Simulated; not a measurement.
# Ti2O (011): surface energy and levels, part 2 of 3

This session takes Ti2O and sets out to cut the (011) surface, relax it and get its surface energy and levels.

DFT PBE, scalar-relativistic, plane waves, PAW. The steps go on from the part before.

**4. Single point on the unrelaxed (011) slab**

The cell repeats along c, and a dipole correction in the vacuum removes the field between the copies.

input.yaml

```yaml
crystal:
  lattice:
    - [2.978970528, 0.0, 0.0]
    - [-1.489485264, 5.4540474711, 0.0]
    - [0.0, 0.0, 24.5443263882]
  atoms:
    - { symbol: Ti, position: [0.8221101091, 0.6442202181, 0.3055696001] }
    - { symbol: Ti, position: [0.5660167443, 0.1320334886, 0.3239992023] }
    - { symbol: O, position: [0.3881268533, 0.7762537067, 0.3610883009] }
    - { symbol: Ti, position: [0.2102369624, 0.4204739248, 0.3981773995] }
    - { symbol: Ti, position: [0.9541435976, 0.9082871952, 0.4166070017] }
    - { symbol: O, position: [0.7762537067, 0.5525074134, 0.4536961003] }
    - { symbol: Ti, position: [0.5983638158, 0.1967276315, 0.4907851989] }
    - { symbol: Ti, position: [0.342270451, 0.6845409019, 0.5092148011] }
    - { symbol: O, position: [0.16438056, 0.3287611201, 0.5463038997] }
    - { symbol: Ti, position: [0.9864906691, 0.9729813382, 0.5833929983] }
    - { symbol: Ti, position: [0.7303973043, 0.4607946086, 0.6018226005] }
    - { symbol: O, position: [0.5525074134, 0.1050148267, 0.6389116991] }
    - { symbol: Ti, position: [0.3746175224, 0.7492350449, 0.6760007977] }
    - { symbol: Ti, position: [0.1185241576, 0.2370483153, 0.6944303999] }
basis:
  ecutwfc: 420
kpoints:
  mp_grid: { grid: [12, 7, 1] }
hamiltonian:
  xc: pbe
scf:
  occupations: { method: gaussian, width: 0.1 }
output:
  forces: true
  stress: true
  eigenvalues: true
  write_density: true
  write_potential: true
  elf: true
  volumetric_format: npy
efield:
  axis: 3
  dipole_correction: true
  ramp_width: 0.04
```

Started as:

```sh
> dft run input.yaml --threads 2 --pin off --max-ram 5120MiB --backend cpu --events-out ev --progress --plain --runs-dir out
```

Standard output:

```text
Warning: crystal.symmetry: narrowed to the stabiliser of the k-point mesh — unitary ops 2 → 1; excluded 1 operation that carries a point of the 12×7×1 mesh (shift [0, 0, 0]) off the mesh (the run samples exactly the mesh kpoints.mp_grid names, as under crystal.symmetry.detect: false, and its converged state has the mesh's symmetry, not the crystal's; ε∞, the Born charges and the force constants of a linear response (`dielectric:` by the response, `phonons.method: dfpt`) are averaged over those of the crystal's operations that the state keeps within a tolerance, where `mesh_tensors`, `unaveraged_element` or `gamma_mean_max_change_ev_ang2` stands beside them; a row that `dielectric.field_direction` solves alone is averaged likewise, with nothing beside; a Γ-centred mesh of equal divisions is mapped onto itself by every operation and keeps the whole group, as does a half-shifted one under kpoints.further_shifts: images)
Warning: RAYON_NUM_THREADS=2 ignored (pool sized by the plan → 2); use --threads N
Engine: dft, x86_64-unknown-linux-gnu
Pseudopotentials: kind: paw
Pseudopotential: Ti, paw, valence charge 12, recommended cutoff 420 eV (normal), Ti.paw
Pseudopotential: O, paw, valence charge 6, recommended cutoff 420 eV (normal), O.paw
Functional definition: PBE
  parameter kappa = 0.804
  parameter beta = 0.06672455060314922
  exchange = pbe_x(kappa = kappa, mu = beta*pi^2/3)
  correlation = pbe_c(beta = beta)
Crystal: 14 atoms, lattice volume = 398.783 Å³
Basis set: ecut = 420 eV, 7749 PW (Γ), exchange–correlation on 40×80×360 points (8 copies of the dense FFT grid, shifted against one another)
Bands: 87, of which v1, the nominal top of the filled ones, is band 72 counted from 1 (71 counted from 0)
Symmetry: 1 space group operations
k-points: 43 of 84 (time reversal used)
Non-local potential: Ti, projectors of the file, l = 0: 3, l = 1: 2, l = 2: 3, l = 3: 1
Non-local potential: O, projectors of the file, l = 0: 2, l = 1: 2, l = 2: 1
PAW form: soft (Blöchl's): semilocal exchange-correlation on the pseudo side does not see the compensation charge
PAW one-centre angular grid: Ti, 590 points (default); XC on 64 Gauss nodes
PAW one-centre angular grid: O, 110 points (default); XC on 64 Gauss nodes
Initial density: superposition of atomic densities (neutral atoms: chi_scale 0, normalization atom), corrected by the library's trained network
Initial wavefunctions: pseudopotential atomic-orbital guess
Functional: x = pbe(κ = 0.804, μ = 0.2195149727645171), c = pbe(β = 0.06672455060314922)
SCF iter   1: F=—  HF=-27273.667514 eV  |F-HF|=—  |Δ(HF+E_count)|=         —  Δρ=6.85e-3  dr2=2.00e-1  ethr=1.77e-3  p=-0.000 e·Å  D=-2.26e-11 V/Å  ΔV_dip=0.00 eV  dr2_dipole=1.63e-7  V_vac-E_F(+/−)=4.34/4.34 eV  ⟨swp⟩=8.2  Hψ=16618  notcnv=0
efield: sawtooth ramp at fractional position 0.9800 (placed from the atoms, in the widest stretch of the axis that holds none; the zero of the levels goes with the place), width 0.0400; the density the first Hamiltonian is built on has a dipole p = -0.000 e·Å; the dipole correction subtracts the counter field D = -2.26e-11 V/Å, which shifts the + side's vacuum level by +0.00 eV against the − side's; the planar-averaged density in the ramp window peaks in size at 7.8e-5 e/Å³
preconditioner: auto → LDOS  [metal: Δε(μ)=0.009 eV  Ē_g=4.696 eV  σ=0.100 eV  W_gap=0.05  n_scr=66 (ndim 8)  ℏωp=13.9 eV  f_vac=0.473  D(μ)=16.50/eV (n_scr^D=136)  β→1.0]
SCF iter   2: F=—  HF=-27273.678583 eV  |F-HF|=—  |Δ(HF+E_count)|=   1.11e-2  Δρ=5.68e-3  dr2=1.22e-1  ethr=1.39e-4  p=-0.000 e·Å  D=-1.08e-5 V/Å  ΔV_dip=0.00 eV  dr2_dipole=2.65e-7  V_vac-E_F(+/−)=4.32/4.32 eV  ⟨swp⟩=3.5  Hψ=8314  notcnv=0  defer=228
SCF iter   3: F=—  HF=-27273.658861 eV  |F-HF|=—  |Δ(HF+E_count)|=   1.97e-2  Δρ=1.32e-3  dr2=8.61e-3  ethr=8.45e-5  p=0.000 e·Å  D=2.38e-5 V/Å  ΔV_dip=-0.00 eV  dr2_dipole=3.10e-7  V_vac-E_F(+/−)=4.29/4.29 eV  ⟨swp⟩=2.0  Hψ=5372  notcnv=0  defer=228
SCF iter   4: F=—  HF=-27273.658419 eV  |F-HF|=—  |Δ(HF+E_count)|=   4.42e-4  Δρ=3.60e-4  dr2=1.08e-3  ethr=5.98e-6  p=0.000 e·Å  D=1.00e-5 V/Å  ΔV_dip=-0.00 eV  dr2_dipole=2.66e-7  V_vac-E_F(+/−)=4.27/4.27 eV  ⟨swp⟩=2.1  Hψ=4837  notcnv=0  defer=228
SCF iter   5: F=—  HF=-27273.658641 eV  |F-HF|=—  |Δ(HF+E_count)|=   2.22e-4  Δρ=2.08e-4  dr2=3.03e-4  ethr=7.51e-7  p=0.000 e·Å  D=7.90e-6 V/Å  ΔV_dip=-0.00 eV  dr2_dipole=1.36e-8  V_vac-E_F(+/−)=4.26/4.26 eV  ⟨swp⟩=2.8  Hψ=5585  notcnv=0  defer=228
SCF iter   6: F=—  HF=-27273.658710 eV  |F-HF|=—  |Δ(HF+E_count)|=   6.86e-5  Δρ=8.57e-5  dr2=4.97e-5  ethr=2.10e-7  p=0.000 e·Å  D=4.33e-6 V/Å  ΔV_dip=-0.00 eV  dr2_dipole=7.14e-9  V_vac-E_F(+/−)=4.25/4.25 eV  ⟨swp⟩=2.0  Hψ=4334  notcnv=0  defer=228
SCF iter   7: F=—  HF=-27273.658513 eV  |F-HF|=—  |Δ(HF+E_count)|=   1.97e-4  Δρ=4.29e-5  dr2=1.29e-5  ethr=3.45e-8  p=0.000 e·Å  D=1.36e-6 V/Å  ΔV_dip=-0.00 eV  dr2_dipole=7.31e-9  V_vac-E_F(+/−)=4.25/4.25 eV  ⟨swp⟩=2.1  Hψ=5328  notcnv=0  defer=118
SCF iter   8: F=—  HF=-27273.658521 eV  |F-HF|=—  |Δ(HF+E_count)|=   8.46e-6  Δρ=1.35e-5  dr2=8.61e-7  ethr=8.97e-9  p=0.000 e·Å  D=7.00e-7 V/Å  ΔV_dip=-0.00 eV  dr2_dipole=1.97e-9  V_vac-E_F(+/−)=4.24/4.24 eV  ⟨swp⟩=2.1  Hψ=4482  notcnv=0  defer=118
SCF iter   9: F=—  HF=-27273.658522 eV  |F-HF|=—  |Δ(HF+E_count)|=   9.73e-7  Δρ=9.24e-6  dr2=8.21e-7  ethr=5.98e-10  p=0.000 e·Å  D=1.54e-7 V/Å  ΔV_dip=-0.00 eV  dr2_dipole=4.06e-10  V_vac-E_F(+/−)=4.24/4.24 eV  ⟨swp⟩=3.7  Hψ=7681  notcnv=0  defer=118
SCF iter  10: F=-27273.658522 eV  HF=-27273.658522 eV  |F-HF|=1.36e-8  |Δ(HF+E_count)|=   1.78e-7  Δρ=3.42e-6  dr2=8.09e-8  ethr=6.94e-11  p=0.000 e·Å  D=7.33e-8 V/Å  ΔV_dip=-0.00 eV  dr2_dipole=1.20e-10  V_vac-E_F(+/−)=4.24/4.24 eV  ⟨swp⟩=21.6  Hψ=31099  notcnv=0
SCF 1 converged in 10 iterations: F = -27273.658522 eV  dr2 = 8.09e-8
WARN: The output density's exchange-correlation potential varies sharply where the density is thin. Do not read a vacuum level from v_tot or v_xc, or from such a field of the output density. On a cell that repeats whose density bears no net charge and no dipole along the vacuum's axis use v_es (v_loc + v_h of the components); under efield.dipole_correction with no amplitude use v_es + v_field, which holds any external_charges[].barrier, or the levels of the report's work_function block, which leave it out; under a non-zero efield.amplitude the vacuum is tilted and has no level; on a cell that repeats and bears such a dipole with no correction it is tilted too, and efield.dipole_correction with no amplitude gives each side of its ramp a level where efield: is served; in a cell that repeats whose density bears a net charge (total_charge, or a fill off its count) it is curved and has none; of a slab under crystal.periodic whose density bears no net charge use v_es, which has a level on each side, short of where the two are joined; of another it falls or rises all the way out and has none; of a slab beside external_charges read slab_vacuum_level instead, which it has where they leave it neutral. The grid or the basis barely resolves most such structure, and the values can differ between equally converged runs; as a rule a tighter scf.convergence.dr2_threshold does not remove it. Where the density itself ripples (under the LDA too) a higher basis.ecutwfc lessens it. The files hold the spikes' plane waves up to the density's cutoff. Files: v_tot_of_output_density and the like, and their columns of v_z.tsv (output.write_potential); v_xc_of_output_density and the like, and their columns of v_comp_z.tsv (output.write_potential_components). Measured: with its Gaussian average of σ = 0.25 Å subtracted twice, the exchange-correlation potential is over 0.1 eV at 1308 of the grid points where the equally averaged density (valence and model cores) is under 1e-3 e/Å³, and 0.562 eV at the most among them, at an averaged density of 1.5e-7 e/Å³. The input density's (outcome.potential() and, of a run that writes arrays, v_tot and v_xc) is over 0.1 eV, so measured, at 84 points of its own thin density, 0.159 eV at the most. See output.write_potential in the manual, Limitations
SCF converged after 10 iterations
Free energy (F): -27273.658522 eV
Harris-Foulkes:  -27273.658522 eV  (|F-HF|=1.36e-8)
Internal energy: -27273.575210 eV  (E = F + TS)
E sigma→0 (E₀):  -27273.616866 eV
Entropy (-TS):   -0.083312 eV (-5.951 meV/atom)
Fermi energy:    4.576339 eV
Dipole field:    D = -0.000010 V/Å  (p = -0.000023 e·Å, saw-weighted, corrected)
Work function:   Φ+ = 4.2427 eV   Φ− = 4.2425 eV
Levels:          The Fermi level and band energies are counted from a zero that moves with the ramp; work functions are not
--- Per-component energies (eV) ---
  E_band       = -2858.346830
  E_kinetic    = 3422.562178
  E_local      = -155272.689977  (includes V_loc(G=0)·N_el)
  E_nonlocal   = 272.445517
  E_hartree    = 76081.844894
  E_xc         = -1268.893110
  E_vxc        = -1595.271775  (∫ρ·V_xc dr)
  E_paw        = -11107.237385  (= ΣΔE_a)
  E_vpaw       = -1849.140464  (= ΣTr[D̂ρ^β])
  E_aug_tail   = 0.010853  (compensation charges beyond the density's cutoff)
  E_efield     = 0.000000  (sawtooth field / dipole correction)
  E_vefield    = 0.000000  (∫n·V_field dr)
  E_ewald      = 60598.381820
  E_smearing   = -0.083312  (= −TS)
  E_closure    = -0.000000  (closes the sum)
  Σ components = -27273.658522   (vs F -27273.658522, Δ=0.00e0)
--- Forces (eV/Å), atoms counted from 1 ---
  atom   1  Ti     0.00056515     0.50071175     0.79534064
  atom   2  Ti    -0.00062668    -0.40291792     0.19017877
  atom   3  O     -0.00040100    -0.01441255    -0.28876787
  atom   4  Ti    -0.00001993     0.01565595    -0.29493760
  atom   5  Ti    -0.00000366    -0.16531563    -0.51757877
  atom   6  O     -0.00012035    -0.00164655     0.05856382
  atom   7  Ti     0.00036138    -0.08735472     0.04380409
  atom   8  Ti    -0.00036156     0.08735519    -0.04380516
  atom   9  O      0.00012002     0.00164671    -0.05856347
  atom  10  Ti     0.00000378     0.16531219     0.51758209
  atom  11  Ti     0.00002002    -0.01565380     0.29494000
  atom  12  O      0.00040109     0.01441360     0.28877240
  atom  13  Ti     0.00062686     0.40293689    -0.19018036
  atom  14  Ti    -0.00056499    -0.50072532    -0.79534051
  max |Σ_I F_I| component: 8.09e-6 eV/Å
--- Stress (GPa, compression-positive) ---
       -2.737010      -0.001887       0.001213
       -0.001887      -2.684075      -0.224131
        0.001213      -0.224130      -1.536902
  P = ⅓ Tr σ = -2.3193 GPa (-23.193 kbar)
--- Band table (eV; the first three rows and the last of 43) ---
  k-point 0: bands = ["-52.6954", "-52.6950", "-52.6331", "-52.5810", "-52.5392", "-52.5380", "-52.5203", "-52.5185", "-52.3973", "-52.3971", "-29.2829", "-29.2750", "-29.1920", "-29.1326", "-29.1321", "-29.0557", "-28.9892", "-28.9696", "-28.9025", "-28.8061", "-28.8059", "-28.7891", "-28.7756", "-28.7555", "-28.7494", "-28.7282", "-28.7121", "-28.6881", "-28.6869", "-28.6864", "-28.6620", "-28.6522", "-28.6426", "-28.6143", "-28.6070", "-28.6021", "-28.4863", "-28.4850", "-28.4376", "-28.4374", "-16.4055", "-16.2468", "-16.1013", "-16.0493", "-3.4125", "-2.9586", "-2.9179", "-2.7209", "-2.4588", "-2.3418", "-2.3123", "-1.7261", "-1.7244", "-1.6171", "-1.4820", "-1.4126", "0.8022", "1.2153", "2.1220", "2.8312", "2.9425", "2.9959", "3.2083", "3.2487", "3.3782", "3.8328", "4.1770", "4.1832", "4.2886", "4.3706", "4.6126", "4.7659", "4.8348", "4.9008", "5.1253", "5.1584", "5.2297", "5.2463", "5.3576", "5.4612", "5.5906", "5.6880", "5.7224", "5.7567", "5.7838", "5.7970", "5.8389"]
  k-point 1: bands = ["-52.6948", "-52.6944", "-52.6299", "-52.5795", "-52.5433", "-52.5378", "-52.5231", "-52.5174", "-52.3974", "-52.3972", "-29.2747", "-29.2707", "-29.1792", "-29.1415", "-29.1010", "-29.0453", "-28.9823", "-28.9545", "-28.9058", "-28.8285", "-28.8082", "-28.8068", "-28.7688", "-28.7611", "-28.7380", "-28.7311", "-28.7175", "-28.6934", "-28.6846", "-28.6755", "-28.6706", "-28.6525", "-28.6478", "-28.6188", "-28.6161", "-28.6053", "-28.4977", "-28.4939", "-28.4377", "-28.4374", "-16.3991", "-16.2456", "-16.1022", "-16.0482", "-3.4120", "-3.0012", "-2.9379", "-2.7220", "-2.4551", "-2.3330", "-2.3032", "-1.7306", "-1.7158", "-1.6108", "-1.4800", "-1.4161", "0.9708", "1.3192", "2.1335", "2.6010", "2.7778", "3.1636", "3.2517", "3.2865", "3.3918", "3.7661", "4.1054", "4.1599", "4.2457", "4.3806", "4.5705", "4.7252", "4.7612", "4.8831", "5.0336", "5.1831", "5.2190", "5.3462", "5.3605", "5.3954", "5.5599", "5.6495", "5.6774", "5.7016", "5.7482", "5.8453", "5.9654"]
  k-point 2: bands = ["-52.6933", "-52.6931", "-52.6211", "-52.5776", "-52.5525", "-52.5344", "-52.5304", "-52.5174", "-52.3977", "-52.3976", "-29.2646", "-29.2550", "-29.1503", "-29.1218", "-29.0574", "-29.0178", "-28.9678", "-28.9293", "-28.9003", "-28.8576", "-28.8131", "-28.8091", "-28.7993", "-28.7753", "-28.7732", "-28.7270", "-28.7164", "-28.6910", "-28.6800", "-28.6776", "-28.6642", "-28.6638", "-28.6527", "-28.6486", "-28.6218", "-28.6113", "-28.5198", "-28.5148", "-28.4377", "-28.4374", "-16.3845", "-16.2435", "-16.1038", "-16.0459", "-3.4072", "-3.1347", "-2.9067", "-2.7643", "-2.4498", "-2.3146", "-2.2660", "-1.7429", "-1.6984", "-1.5983", "-1.4733", "-1.4262", "1.3827", "1.6003", "2.1719", "2.3856", "2.5349", "3.0773", "3.1936", "3.3148", "3.5626", "3.6175", "4.0028", "4.0544", "4.1641", "4.3727", "4.4920", "4.6000", "4.6698", "4.9207", "4.9968", "5.0217", "5.1794", "5.2849", "5.3517", "5.4249", "5.4412", "5.5460", "5.7046", "5.7416", "5.7762", "5.8804", "6.0154"]
  k-point 42: bands = ["-52.6587", "-52.6587", "-52.5503", "-52.5309", "-52.5290", "-52.5229", "-52.4986", "-52.4981", "-52.3745", "-52.3745", "-29.2108", "-29.1853", "-29.1813", "-29.1697", "-29.1402", "-29.1197", "-29.1141", "-29.0697", "-29.0394", "-29.0205", "-28.9589", "-28.9251", "-28.8682", "-28.8350", "-28.8304", "-28.8169", "-28.8091", "-28.7684", "-28.7565", "-28.7459", "-28.7433", "-28.7069", "-28.6948", "-28.6855", "-28.6615", "-28.6561", "-28.6218", "-28.6121", "-28.5339", "-28.5337", "-16.0497", "-16.0448", "-15.9492", "-15.9491", "-3.4715", "-3.4429", "-3.1766", "-3.1397", "-2.2871", "-2.2709", "-2.2244", "-2.2170", "-2.1620", "-2.1239", "-1.9080", "-1.8813", "2.2805", "2.7609", "2.9022", "3.0611", "3.1318", "3.1791", "3.3346", "3.4004", "3.4466", "3.6367", "3.7288", "3.7892", "3.8674", "3.9696", "4.1982", "4.5462", "4.6097", "4.8926", "5.3995", "5.5169", "5.6233", "5.6798", "5.7985", "5.9025", "5.9343", "5.9953", "6.1601", "6.2051", "6.2661", "6.3736", "6.4907"]
```

It took 60 s on 2 threads of Intel Xeon 6975P-C (Granite Rapids), shared host; peak memory 1.4 GiB.

Read from this run: work function 4.24 eV.

Plane-averaged electrostatic potential energy of an electron across the slab, counted from the Fermi level:

(z (Å), V (eV)): (1.64, 4.24), (2.18, 4.24), (2.45, 4.24), (3.00, 4.24), (3.27, 4.24), (3.82, 4.23), (4.36, 4.21), (4.64, 4.18), (5.18, 4.03), (5.45, 3.86), (6.00, 3.04), (6.55, 0.61), (6.82, -2.17), (7.36, -8.98), (7.64, -10.80), (8.18, -8.39), (8.45, -6.89), (9.00, -6.11), (9.55, -8.70), (9.82, -10.82), (10.36, -9.49), (10.64, -7.59), (11.18, -6.01), (11.73, -8.09), (12.00, -10.25), (12.54, -10.25), (12.82, -8.09), (13.36, -6.01), (13.91, -7.59), (14.18, -9.49), (14.73, -10.82), (15.00, -8.70), (15.54, -6.10), (16.09, -6.89), (16.36, -8.39), (16.91, -10.80), (17.18, -8.98), (17.73, -2.17), (18.00, 0.61), (18.54, 3.04), (19.09, 3.86), (19.36, 4.03), (19.91, 4.18), (20.18, 4.21), (20.73, 4.23), (21.27, 4.24), (21.54, 4.24), (22.09, 4.24), (22.36, 4.24), (22.91, 4.24)

The maps below are laid out on this run's own conventional cell (a, b, c = 10.908, 2.979, 24.544 Å).

Density in a lattice plane of the grid's cell (edges 10.91 and 24.54 Å, at 0.000 of the third edge), which holds Ti and O.

Ten even steps from '0' (0.00 e/Å³) to '9' (9.85 e/Å³):
```
0000000000
0000000000
0000000000
0000000000
0000000000
0900200000
0000212000
6000000810
0140000000
0005209000
0000000050
2090000002
0000501000
0000002080
0000000000
0000000000
0000000000
0000000000
0000000000
0000000000
```
Columns run along the first of these edges and rows up along the second, over one cell in 10 and 20 even steps from the bottom left corner. Atoms in the plane (fractional): Ti at (0.82, 0.31), Ti at (0.57, 0.32), O at (0.39, 0.36), Ti at (0.21, 0.40), Ti at (0.95, 0.42), O at (0.78, 0.45), Ti at (0.60, 0.49), Ti at (0.34, 0.51), O at (0.16, 0.55), Ti at (0.99, 0.58), Ti at (0.73, 0.60), O at (0.55, 0.64), Ti at (0.37, 0.68), Ti at (0.12, 0.69).

ELF in the same plane.

Ten even steps from ' ' (0.00) to '@' (0.84):
```
                    
                    
                    
          ..::::..  
--  ..::  %%%%%%##==
==::--..##--::##**++
::  ##::**@@@@..++##
++..::++++----==++::
--%%%%  ::@@..  ##==
##..::##**..::  ::--
::@@....####..##**..
**::  ..++::##::::**
++##::==##..++%%....
%%--@@------##::--==
++==@@##@@--  ==  ..
    ::::::          
                    
                    
                    
                    
```
Columns run along the first of these edges and rows up along the second, over one cell in 10 and 20 even steps from the bottom left corner. Atoms in the plane (fractional): Ti at (0.82, 0.31), Ti at (0.57, 0.32), O at (0.39, 0.36), Ti at (0.21, 0.40), Ti at (0.95, 0.42), O at (0.78, 0.45), Ti at (0.60, 0.49), Ti at (0.34, 0.51), O at (0.16, 0.55), Ti at (0.99, 0.58), Ti at (0.73, 0.60), O at (0.55, 0.64), Ti at (0.37, 0.68), Ti at (0.12, 0.69).

Both are smooth fields of the valence electrons: close to the nuclei they are not physical.

The highest ELF values outside the cores: 0.85 between the atoms, 1.7 Å from Ti; 0.83 in the shell around O, 0.7 Å from O; 0.79 outside the outer layer, 2.0 Å from Ti.

(Continued in part 3 of 3.)
